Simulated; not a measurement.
**La: one cell under several functionals**

How much do pressure and electronic structure of La hang on the functional? The cell is held and solved under PBEsol, r²SCAN, PBE. Some runs scale the volume too.

Program: an electronic-structure code. Level of theory: DFT, scalar-relativistic, functionals as named in each step. These are calculated values, not measurements.

## (1) The structure to begin with

It takes space group Im-3m (No. 229, cubic). Conventional cell: a = 4.248 Å, b = 4.248 Å, c = 4.248 Å, α = 90.00°, β = 90.00°, γ = 90.00°. Around La (site symmetry m-3m) lie 8 La at 3.68 Å.

As a file:

```cif
data_structure
_symmetry_space_group_name_H-M 'P 1'
_symmetry_Int_Tables_number 1
_cell_length_a 3.6786
_cell_length_b 3.6786
_cell_length_c 3.6786
_cell_angle_alpha 109.471
_cell_angle_beta 109.471
_cell_angle_gamma 109.471
_cell_volume 38.32
loop_
_atom_site_label
_atom_site_type_symbol
_atom_site_fract_x
_atom_site_fract_y
_atom_site_fract_z
_atom_site_occupancy
La1 La 0.00000 0.00000 0.00000 1
```

## (2) PBEsol, LAPW

Contents of input.yaml:

```yaml
crystal:
  lattice:
    - [-2.123831071, 2.123831071, 2.123831071]
    - [2.123831071, -2.123831071, 2.123831071]
    - [2.123831071, 2.123831071, -2.123831071]
  atoms:
    - { symbol: La, position: [0.0, 0.0, 0.0] }
kpoints:
  mp_grid: { grid: [11, 11, 11] }
  band_path:
    path:
      - [0.0, 0.0, 0.0]
      - [0.5, -0.5, 0.5]
      - [0.0, 0.0, 0.5]
      - [0.0, 0.0, 0.0]
      - [0.25, 0.25, 0.25]
      - [0.5, -0.5, 0.5]
      - [0.25, 0.25, 0.25]
      - [0.0, 0.0, 0.5]
    npoints: 5
scf:
  occupations: { method: fermi_dirac, width: 0.03 }
hamiltonian:
  xc: pbesol
  pseudopotentials: { kind: all_electron, lapw: { basis_error: 0.0005 } }
output:
  forces: true
  stress: true
  eigenvalues: true
```

The run is started by

```sh
$ dft run input.yaml --threads 1 --pin off --max-ram 2048MiB --backend cpu --events-out ev --progress --plain --runs-dir out
```

Output, cut to the lines that bear on the results:

```text
LAPW: plane waves up to 5.904 Å⁻¹, error target 5.0e-4 eV per atom; small_component_spin mean_spin; La in spheres of 1.839 Å, 27 of its electrons in bands, Dirac shells []
[...]
Pseudopotentials: kind: all_electron
Pseudopotential: La, LAPW, valence charge 27, Koelling and Harmon's equation, gaussian nucleus
Functional definition: PBEsol
[...]
Crystal: 1 atoms, lattice volume = 38.320 Å³
Basis set: ecut = 132.81732479426148 eV, 135 PW (Γ), exchange–correlation at level 2
Bands: 18, of which v1, the nominal top of the filled ones, is band 14 counted from 1 (13 counted from 0)
Symmetry: 48 space group operations
Space group: Im-3m (ITA 229), of the structure as read, at distance tolerance 3.4e-5 Å
k-points: 56 of 1331
[...]
SCF iter   1: F=—  HF=-231019.241459 eV  |F-HF|=—  |Δ(HF+E_count)|=         —  Δρ=3.53e-3  dr2=5.80e-3  ethr=2.12e-5  ⟨swp⟩=4.3  Hψ=6977  notcnv=0
[...]
the basis was enlarged: its passes take 179.6 KiB over the memory plan, 1 of 1 planned eigensolver slots
[...]
SCF iter   7: F=-231019.238743 eV  HF=-231019.238743 eV  |F-HF|=3.99e-9  |Δ(HF+E_count)|=   1.64e-7  Δρ=1.04e-5  dr2=5.80e-8  ethr=7.67e-9  ⟨swp⟩=2.0  Hψ=3239  notcnv=0
[...]
NSCF: frozen V_eff on 36 k-points
SCF converged after 7 iterations
Free energy (F): -231019.238743 eV
[...]
E sigma→0 (E₀):  -231019.231837 eV
Entropy (-TS):   -0.013811 eV (-13.811 meV/atom)
Fermi energy:    13.414526 eV
[...]
--- Forces (eV/Å), atoms counted from 1 ---
  atom   1  La    -0.00000000     0.00000000    -0.00000000
[...]
--- Stress (GPa, compression-positive) ---
       -2.280575      -0.000000       0.000000
       -0.000000      -2.280575       0.000000
        0.000000       0.000000      -2.280575
  P = ⅓ Tr σ = -2.2806 GPa (-22.806 kbar)
--- Band table (eV; the first three rows and the last of 56) ---
  k-point 0: bands = ["-179.6230", "-179.6230", "-179.6230", "-83.7574", "-83.7574", "-83.7574", "-83.7519", "-83.7519", "-19.4847", "-2.4713", "-2.4713", "-2.4713", "10.1671", "14.8244", "14.8244", "14.8244", "14.8673", "14.8673"]
[...]
```

Run time: 4.6 s. Hardware: 1 thread of Intel Xeon Platinum 8488C (Sapphire Rapids), shared host.

Read from it: pressure -2.28 GPa; no gap.

## (3) PBEsol, PAW

Edit input.yaml of step 2 so:

```diff
@@ -24,3 +24,3 @@
   xc: pbesol
-  pseudopotentials: { kind: all_electron, lapw: { basis_error: 0.0005 } }
+  pseudopotentials: { kind: paw }
 output:
@@ -29 +29,2 @@
   eigenvalues: true
+  efg: { contact_densities: true }
```

The run is started by

```sh
$ dft run input.yaml --threads 1 --pin off --max-ram 2048MiB --backend cpu --events-out ev --progress --plain --runs-dir out
```

Output, cut to the lines that bear on the results:

```text
La: output.efg is read without spin–orbit coupling, which moves field gradients at and beside such atoms by some per cent and up to a factor of two; PAW files take it under magnetization.noncollinear and magnetization.spin_orbit
[...]
Pseudopotentials: kind: paw
Pseudopotential: La, paw, valence charge 11, recommended cutoff 420 eV (normal)
[... 1 set-up line as earlier in the session ...]
[...]
Crystal: 1 atoms, lattice volume = 38.320 Å³
Basis set: ecut = 420 eV, 767 PW (Γ), exchange–correlation on 50×50×50 points (8 copies of the dense FFT grid, shifted against one another)
Bands: 10, of which v1, the nominal top of the filled ones, is band 6 counted from 1 (5 counted from 0)
[... 2 set-up lines as earlier in the session ...]
k-points: 56 of 1331
[...]
NSCF: frozen V_eff on 36 k-points
SCF converged after 6 iterations
Free energy (F): -6161.103965 eV
[...]
E sigma→0 (E₀):  -6161.097018 eV
Entropy (-TS):   -0.013895 eV (-13.895 meV/atom)
Fermi energy:    10.494258 eV
[...]
--- Forces (eV/Å), atoms counted from 1 ---
  atom   1  La     0.00000000    -0.00000000     0.00000000
[...]
--- Stress (GPa, compression-positive) ---
       -2.306118       0.000000       0.000000
        0.000000      -2.306118       0.000000
        0.000000      -0.000000      -2.306118
  P = ⅓ Tr σ = -2.3061 GPa (-23.061 kbar)
--- PAW observables at the nuclei: V_zz in 10²¹ V/m², potentials from the cell's mean, atoms counted from 1 ---
  atom   1  La V_zz =    -0.000000   η = 0.0000   by run symmetry: forbidden
            electrostatic potential = -9875.408382 V   contact ρ = 2244071.768643 e/Å³
--- Band table (eV; the first three rows and the last of 56) ---
  k-point 0: bands = ["-22.4093", "-5.3931", "-5.3931", "-5.3931", "7.2472", "11.8775", "11.8775", "11.8775", "11.9496", "11.9496"]
[...]
```

Run time: 2.8 s. Hardware: 1 thread of Intel Xeon Platinum 8488C (Sapphire Rapids), shared host.

Read from it: pressure -2.31 GPa; no gap.

## (4) PBEsol, LAPW, volume × 1.04

Contents of input.yaml:

```yaml
crystal:
  lattice:
    - [-2.1517794217, 2.1517794217, 2.1517794217]
    - [2.1517794217, -2.1517794217, 2.1517794217]
    - [2.1517794217, 2.1517794217, -2.1517794217]
  atoms:
    - { symbol: La, position: [0.0, 0.0, 0.0] }
kpoints:
  mp_grid: { grid: [11, 11, 11] }
scf:
  occupations: { method: fermi_dirac, width: 0.03 }
hamiltonian:
  xc: pbesol
  pseudopotentials: { kind: all_electron, lapw: { basis_error: 0.0005 } }
output:
  forces: true
  stress: true
  eigenvalues: true
```

The run is started by

```sh
$ dft run input.yaml --threads 1 --pin off --max-ram 2048MiB --backend cpu --events-out ev --progress --plain --runs-dir out
```

Output, cut to the lines that bear on the results:

```text
LAPW: plane waves up to 5.826 Å⁻¹, error target 5.0e-4 eV per atom; small_component_spin mean_spin; La in spheres of 1.863 Å, 27 of its electrons in bands, Dirac shells []
[...]
[... 3 set-up lines as earlier in the session ...]
[...]
Crystal: 1 atoms, lattice volume = 39.852 Å³
Basis set: ecut = 129.3107105356803 eV, 135 PW (Γ), exchange–correlation at level 2
Bands: 18, of which v1, the nominal top of the filled ones, is band 14 counted from 1 (13 counted from 0)
[... 2 set-up lines as earlier in the session ...]
k-points: 56 of 1331
[...]
SCF iter   1: F=—  HF=-231019.215095 eV  |F-HF|=—  |Δ(HF+E_count)|=         —  Δρ=3.65e-3  dr2=6.67e-3  ethr=2.45e-5  ⟨swp⟩=4.4  Hψ=6959  notcnv=0
[...]
SCF iter   7: F=-231019.213237 eV  HF=-231019.213237 eV  |F-HF|=3.96e-9  |Δ(HF+E_count)|=   1.62e-7  Δρ=9.91e-6  dr2=5.23e-8  ethr=9.17e-9  ⟨swp⟩=2.0  Hψ=3239  notcnv=0
[...]
SCF converged after 7 iterations
Free energy (F): -231019.213237 eV
[...]
E sigma→0 (E₀):  -231019.206298 eV
Entropy (-TS):   -0.013877 eV (-13.877 meV/atom)
Fermi energy:    12.834751 eV
[...]
--- Forces (eV/Å), atoms counted from 1 ---
  atom   1  La    -0.00000000     0.00000000    -0.00000000
[...]
--- Stress (GPa, compression-positive) ---
       -3.023630       0.000000      -0.000000
        0.000000      -3.023630       0.000000
       -0.000000       0.000000      -3.023630
  P = ⅓ Tr σ = -3.0236 GPa (-30.236 kbar)
--- Band table (eV; the first three rows and the last of 56) ---
  k-point 0: bands = ["-180.3211", "-180.3211", "-180.3211", "-84.4544", "-84.4544", "-84.4544", "-84.4490", "-84.4490", "-20.1342", "-3.1867", "-3.1867", "-3.1867", "9.5702", "14.1813", "14.1813", "14.1813", "14.2442", "14.2442"]
[...]
```

It took 3.7 s on 1 thread of Intel Xeon Platinum 8488C (Sapphire Rapids), shared host.

Result: pressure -3.02 GPa; no gap.

## (5) PBEsol, PAW, volume × 1.04

Edit input.yaml of step 4 so:

```diff
@@ -13,3 +13,3 @@
   xc: pbesol
-  pseudopotentials: { kind: all_electron, lapw: { basis_error: 0.0005 } }
+  pseudopotentials: { kind: paw }
 output:
@@ -18 +18,2 @@
   eigenvalues: true
+  efg: { contact_densities: true }
```

The run is started by

```sh
$ dft run input.yaml --threads 1 --pin off --max-ram 2048MiB --backend cpu --events-out ev --progress --plain --runs-dir out
```

Output, cut to the lines that bear on the results:

```text
La: output.efg is read without spin–orbit coupling, which moves field gradients at and beside such atoms by some per cent and up to a factor of two; PAW files take it under magnetization.noncollinear and magnetization.spin_orbit
[...]
[... 3 set-up lines as earlier in the session ...]
[...]
Crystal: 1 atoms, lattice volume = 39.852 Å³
Basis set: ecut = 420 eV, 767 PW (Γ), exchange–correlation on 50×50×50 points (8 copies of the dense FFT grid, shifted against one another)
Bands: 10, of which v1, the nominal top of the filled ones, is band 6 counted from 1 (5 counted from 0)
[... 2 set-up lines as earlier in the session ...]
k-points: 56 of 1331
[...]
SCF converged after 6 iterations
Free energy (F): -6161.078233 eV
[...]
E sigma→0 (E₀):  -6161.071238 eV
Entropy (-TS):   -0.013989 eV (-13.989 meV/atom)
Fermi energy:    10.026138 eV
[...]
--- Forces (eV/Å), atoms counted from 1 ---
  atom   1  La     0.00000000    -0.00000000    -0.00000000
[...]
--- Stress (GPa, compression-positive) ---
       -3.044678      -0.000000       0.000000
       -0.000000      -3.044678       0.000000
       -0.000000       0.000000      -3.044678
  P = ⅓ Tr σ = -3.0447 GPa (-30.447 kbar)
--- PAW observables at the nuclei: V_zz in 10²¹ V/m², potentials from the cell's mean, atoms counted from 1 ---
  atom   1  La V_zz =    -0.000000   η = 0.0000   by run symmetry: forbidden
            electrostatic potential = -9874.706841 V   contact ρ = 2244071.143466 e/Å³
--- Band table (eV; the first three rows and the last of 56) ---
  k-point 0: bands = ["-22.9472", "-5.9968", "-5.9968", "-5.9968", "6.7620", "11.3451", "11.3451", "11.3451", "11.4382", "11.4382"]
[...]
```

Run time: 2.3 s. Hardware: 1 thread of Intel Xeon Platinum 8488C (Sapphire Rapids), shared host.

In short: pressure -3.04 GPa; no gap.

## (6) r²SCAN, LAPW

Contents of input.yaml:

```yaml
crystal:
  lattice:
    - [-2.123831071, 2.123831071, 2.123831071]
    - [2.123831071, -2.123831071, 2.123831071]
    - [2.123831071, 2.123831071, -2.123831071]
  atoms:
    - { symbol: La, position: [0.0, 0.0, 0.0] }
kpoints:
  mp_grid: { grid: [11, 11, 11] }
  band_path:
    path:
      - [0.0, 0.0, 0.0]
      - [0.5, -0.5, 0.5]
      - [0.0, 0.0, 0.5]
      - [0.0, 0.0, 0.0]
      - [0.25, 0.25, 0.25]
      - [0.5, -0.5, 0.5]
      - [0.25, 0.25, 0.25]
      - [0.0, 0.0, 0.5]
    npoints: 5
scf:
  occupations: { method: fermi_dirac, width: 0.03 }
hamiltonian:
  xc: r2scan
  pseudopotentials: { kind: all_electron, lapw: { basis_error: 0.0005 } }
output:
  forces: true
  stress: true
  eigenvalues: true
```

The run is started by

```sh
$ dft run input.yaml --threads 1 --pin off --max-ram 2048MiB --backend cpu --events-out ev --progress --plain --runs-dir out
```

Output, cut to the lines that bear on the results:

```text
LAPW: plane waves up to 5.915 Å⁻¹, error target 5.0e-4 eV per atom; small_component_spin mean_spin; La in spheres of 1.839 Å, 27 of its electrons in bands, Dirac shells []
[...]
[... 2 set-up lines as earlier in the session ...]
Functional definition: r2SCAN
[...]
Crystal: 1 atoms, lattice volume = 38.320 Å³
Basis set: ecut = 133.30990956212736 eV, 135 PW (Γ), exchange–correlation at level 3
Bands: 18, of which v1, the nominal top of the filled ones, is band 14 counted from 1 (13 counted from 0)
[... 2 set-up lines as earlier in the session ...]
k-points: 56 of 1331
[...]
SCF iter   1: F=—  HF=-231136.809174 eV  |F-HF|=—  |Δ(HF+E_count)|=         —  Δρ=4.89e-3  dr2=1.16e-2  dr2_τ=1.38e-2  ethr=4.25e-5  ⟨swp⟩=4.2  Hψ=6908  notcnv=0
[...]
SCF iter   8: F=-231136.879009 eV  HF=-231136.879009 eV  |F-HF|=2.83e-8  |Δ(HF+E_count)|=   1.22e-6  Δρ=6.32e-6  dr2=8.99e-9  dr2_τ=2.14e-8  ethr=3.34e-11  ⟨swp⟩=2.8  Hψ=5429  notcnv=0
[...]
NSCF: frozen V_eff on 36 k-points
SCF converged after 8 iterations
Free energy (F): -231136.879009 eV
[...]
E sigma→0 (E₀):  -231136.872428 eV
Entropy (-TS):   -0.013163 eV (-13.163 meV/atom)
Fermi energy:    13.675378 eV
[...]
--- Forces (eV/Å), atoms counted from 1 ---
  atom   1  La    -0.00000000     0.00000000    -0.00000000
[...]
--- Stress (GPa, compression-positive) ---
        0.101351      -0.000000       0.000000
       -0.000000       0.101351      -0.000000
        0.000000      -0.000000       0.101351
  P = ⅓ Tr σ = 0.1014 GPa (1.014 kbar)
--- Band table (eV; the first three rows and the last of 56) ---
  k-point 0: bands = ["-183.9755", "-183.9755", "-183.9755", "-85.5606", "-85.5606", "-85.5606", "-85.5483", "-85.5483", "-20.4356", "-3.0206", "-3.0206", "-3.0206", "10.2958", "15.3370", "15.3370", "15.3370", "15.4274", "15.4274"]
[...]
```

It took 6.4 s on 1 thread of Intel Xeon Platinum 8488C (Sapphire Rapids), shared host.

Read from it: pressure 0.10 GPa; no gap.

## (7) r²SCAN, PAW

Edit input.yaml of step 6 so:

```diff
@@ -24,3 +24,3 @@
   xc: r2scan
-  pseudopotentials: { kind: all_electron, lapw: { basis_error: 0.0005 } }
+  pseudopotentials: { kind: paw }
 output:
@@ -29 +29,6 @@
   eigenvalues: true
+  efg: { contact_densities: true }
+  write_density: true
+  write_potential: true
+  elf: true
+  volumetric_format: npy
```

The run is started by

```sh
$ dft run input.yaml --threads 1 --pin off --max-ram 2048MiB --backend cpu --events-out ev --progress --plain --runs-dir out
```

Output, cut to the lines that bear on the results:

```text
La: output.efg is read without spin–orbit coupling, which moves field gradients at and beside such atoms by some per cent and up to a factor of two; PAW files take it under magnetization.noncollinear and magnetization.spin_orbit
[...]
[... 1 set-up line as earlier in the session ...]
Pseudopotential: La, paw, valence charge 11, recommended cutoff 500 eV (meta_gga)
[... 1 set-up line as earlier in the session ...]
[...]
Crystal: 1 atoms, lattice volume = 38.320 Å³
Basis set: ecut = 500 eV, 959 PW (Γ), exchange–correlation on 108×108×108 points (64 copies of the dense FFT grid, shifted against one another)
Bands: 10, of which v1, the nominal top of the filled ones, is band 6 counted from 1 (5 counted from 0)
[... 2 set-up lines as earlier in the session ...]
k-points: 56 of 1331
[...]
NSCF: frozen V_eff on 36 k-points
SCF converged after 7 iterations
Free energy (F): -6264.556038 eV
[...]
E sigma→0 (E₀):  -6264.549457 eV
Entropy (-TS):   -0.013163 eV (-13.163 meV/atom)
Fermi energy:    10.757818 eV
[...]
--- Forces (eV/Å), atoms counted from 1 ---
  atom   1  La    -0.00000000    -0.00000000    -0.00000000
[...]
--- Stress (GPa, compression-positive) ---
        0.079019      -0.000000      -0.000000
       -0.000000       0.079019      -0.000000
       -0.000000      -0.000000       0.079019
  P = ⅓ Tr σ = 0.0790 GPa (0.790 kbar)
--- PAW observables at the nuclei: V_zz in 10²¹ V/m², potentials from the cell's mean, atoms counted from 1 ---
  atom   1  La V_zz =    +0.000000   η = 0.0000   by run symmetry: forbidden
            electrostatic potential = -9874.545073 V   contact ρ = 2245843.816101 e/Å³
--- Band table (eV; the first three rows and the last of 56) ---
  k-point 0: bands = ["-23.3623", "-5.9431", "-5.9431", "-5.9431", "7.3781", "12.4227", "12.4227", "12.4227", "12.4658", "12.4658"]
[...]
```

Wall time 4.7 s (1 thread of Intel Xeon Platinum 8488C (Sapphire Rapids), shared host).

In short: pressure 0.08 GPa; no gap.

## (8) r²SCAN, LAPW, volume × 1.04

Contents of input.yaml:

```yaml
crystal:
  lattice:
    - [-2.1517794217, 2.1517794217, 2.1517794217]
    - [2.1517794217, -2.1517794217, 2.1517794217]
    - [2.1517794217, 2.1517794217, -2.1517794217]
  atoms:
    - { symbol: La, position: [0.0, 0.0, 0.0] }
kpoints:
  mp_grid: { grid: [11, 11, 11] }
scf:
  occupations: { method: fermi_dirac, width: 0.03 }
hamiltonian:
  xc: r2scan
  pseudopotentials: { kind: all_electron, lapw: { basis_error: 0.0005 } }
output:
  forces: true
  stress: true
  eigenvalues: true
```

The run is started by

```sh
$ dft run input.yaml --threads 1 --pin off --max-ram 2048MiB --backend cpu --events-out ev --progress --plain --runs-dir out
```

Output, cut to the lines that bear on the results:

```text
LAPW: plane waves up to 5.838 Å⁻¹, error target 5.0e-4 eV per atom; small_component_spin mean_spin; La in spheres of 1.863 Å, 27 of its electrons in bands, Dirac shells []
[...]
[... 3 set-up lines as earlier in the session ...]
[...]
Crystal: 1 atoms, lattice volume = 39.852 Å³
Basis set: ecut = 129.83050137167714 eV, 135 PW (Γ), exchange–correlation at level 3
Bands: 18, of which v1, the nominal top of the filled ones, is band 14 counted from 1 (13 counted from 0)
[... 2 set-up lines as earlier in the session ...]
k-points: 56 of 1331
[...]
SCF iter   1: F=—  HF=-231136.805584 eV  |F-HF|=—  |Δ(HF+E_count)|=         —  Δρ=5.05e-3  dr2=1.33e-2  dr2_τ=1.27e-2  ethr=4.87e-5  ⟨swp⟩=4.2  Hψ=6894  notcnv=0
[...]
the search or the solves at the SCF's close seem to have found levels that the self-consistency loop had missed (the run counts 1). By its estimate they hold under 1e-12 electrons; where the run keeps them, the occupations were computed again with them
SCF converged after 8 iterations
Free energy (F): -231136.875420 eV
[...]
E sigma→0 (E₀):  -231136.868956 eV
Entropy (-TS):   -0.012926 eV (-12.926 meV/atom)
Fermi energy:    13.096279 eV
[...]
--- Forces (eV/Å), atoms counted from 1 ---
  atom   1  La    -0.00000000     0.00000000     0.00000000
[...]
--- Stress (GPa, compression-positive) ---
       -0.815994       0.000000      -0.000000
        0.000000      -0.815994      -0.000000
       -0.000000      -0.000000      -0.815994
  P = ⅓ Tr σ = -0.8160 GPa (-8.160 kbar)
--- Band table (eV; the first three rows and the last of 56) ---
  k-point 0: bands = ["-184.6806", "-184.6806", "-184.6806", "-86.2645", "-86.2645", "-86.2645", "-86.2524", "-86.2524", "-21.0894", "-3.7420", "-3.7420", "-3.7420", "9.6821", "14.7114", "14.7114", "14.7114", "14.7824", "14.7824"]
[...]
```

Run time: 5.4 s. Hardware: 1 thread of Intel Xeon Platinum 8488C (Sapphire Rapids), shared host.

In short: pressure -0.82 GPa; no gap.

## (9) r²SCAN, PAW, volume × 1.04

Edit input.yaml of step 8 so:

```diff
@@ -13,3 +13,3 @@
   xc: r2scan
-  pseudopotentials: { kind: all_electron, lapw: { basis_error: 0.0005 } }
+  pseudopotentials: { kind: paw }
 output:
@@ -18 +18,2 @@
   eigenvalues: true
+  efg: { contact_densities: true }
```

The run is started by

```sh
$ dft run input.yaml --threads 1 --pin off --max-ram 2048MiB --backend cpu --events-out ev --progress --plain --runs-dir out
```

Output, cut to the lines that bear on the results:

```text
La: output.efg is read without spin–orbit coupling, which moves field gradients at and beside such atoms by some per cent and up to a factor of two; PAW files take it under magnetization.noncollinear and magnetization.spin_orbit
[...]
[... 3 set-up lines as earlier in the session ...]
[...]
Crystal: 1 atoms, lattice volume = 39.852 Å³
Basis set: ecut = 500 eV, 959 PW (Γ), exchange–correlation on 120×120×120 points (64 copies of the dense FFT grid, shifted against one another)
Bands: 10, of which v1, the nominal top of the filled ones, is band 6 counted from 1 (5 counted from 0)
[... 2 set-up lines as earlier in the session ...]
k-points: 56 of 1331
[...]
SCF converged after 7 iterations
Free energy (F): -6264.552232 eV
[...]
E sigma→0 (E₀):  -6264.545767 eV
Entropy (-TS):   -0.012928 eV (-12.928 meV/atom)
Fermi energy:    10.290161 eV
[...]
--- Forces (eV/Å), atoms counted from 1 ---
  atom   1  La    -0.00000000    -0.00000000    -0.00000000
[...]
--- Stress (GPa, compression-positive) ---
       -0.835999      -0.000000      -0.000000
        0.000000      -0.835999       0.000000
       -0.000000      -0.000000      -0.835999
  P = ⅓ Tr σ = -0.8360 GPa (-8.360 kbar)
--- PAW observables at the nuclei: V_zz in 10²¹ V/m², potentials from the cell's mean, atoms counted from 1 ---
  atom   1  La V_zz =    -0.000000   η = 0.0000   by run symmetry: forbidden
            electrostatic potential = -9873.835671 V   contact ρ = 2245843.054200 e/Å³
--- Band table (eV; the first three rows and the last of 56) ---
  k-point 0: bands = ["-23.9046", "-6.5528", "-6.5528", "-6.5528", "6.8760", "11.9087", "11.9087", "11.9087", "11.9312", "11.9312"]
[...]
```

It took 3.9 s on 1 thread of Intel Xeon Platinum 8488C (Sapphire Rapids), shared host.

This run gives: pressure -0.84 GPa; no gap.

(Part 1 of 2 ends here.)
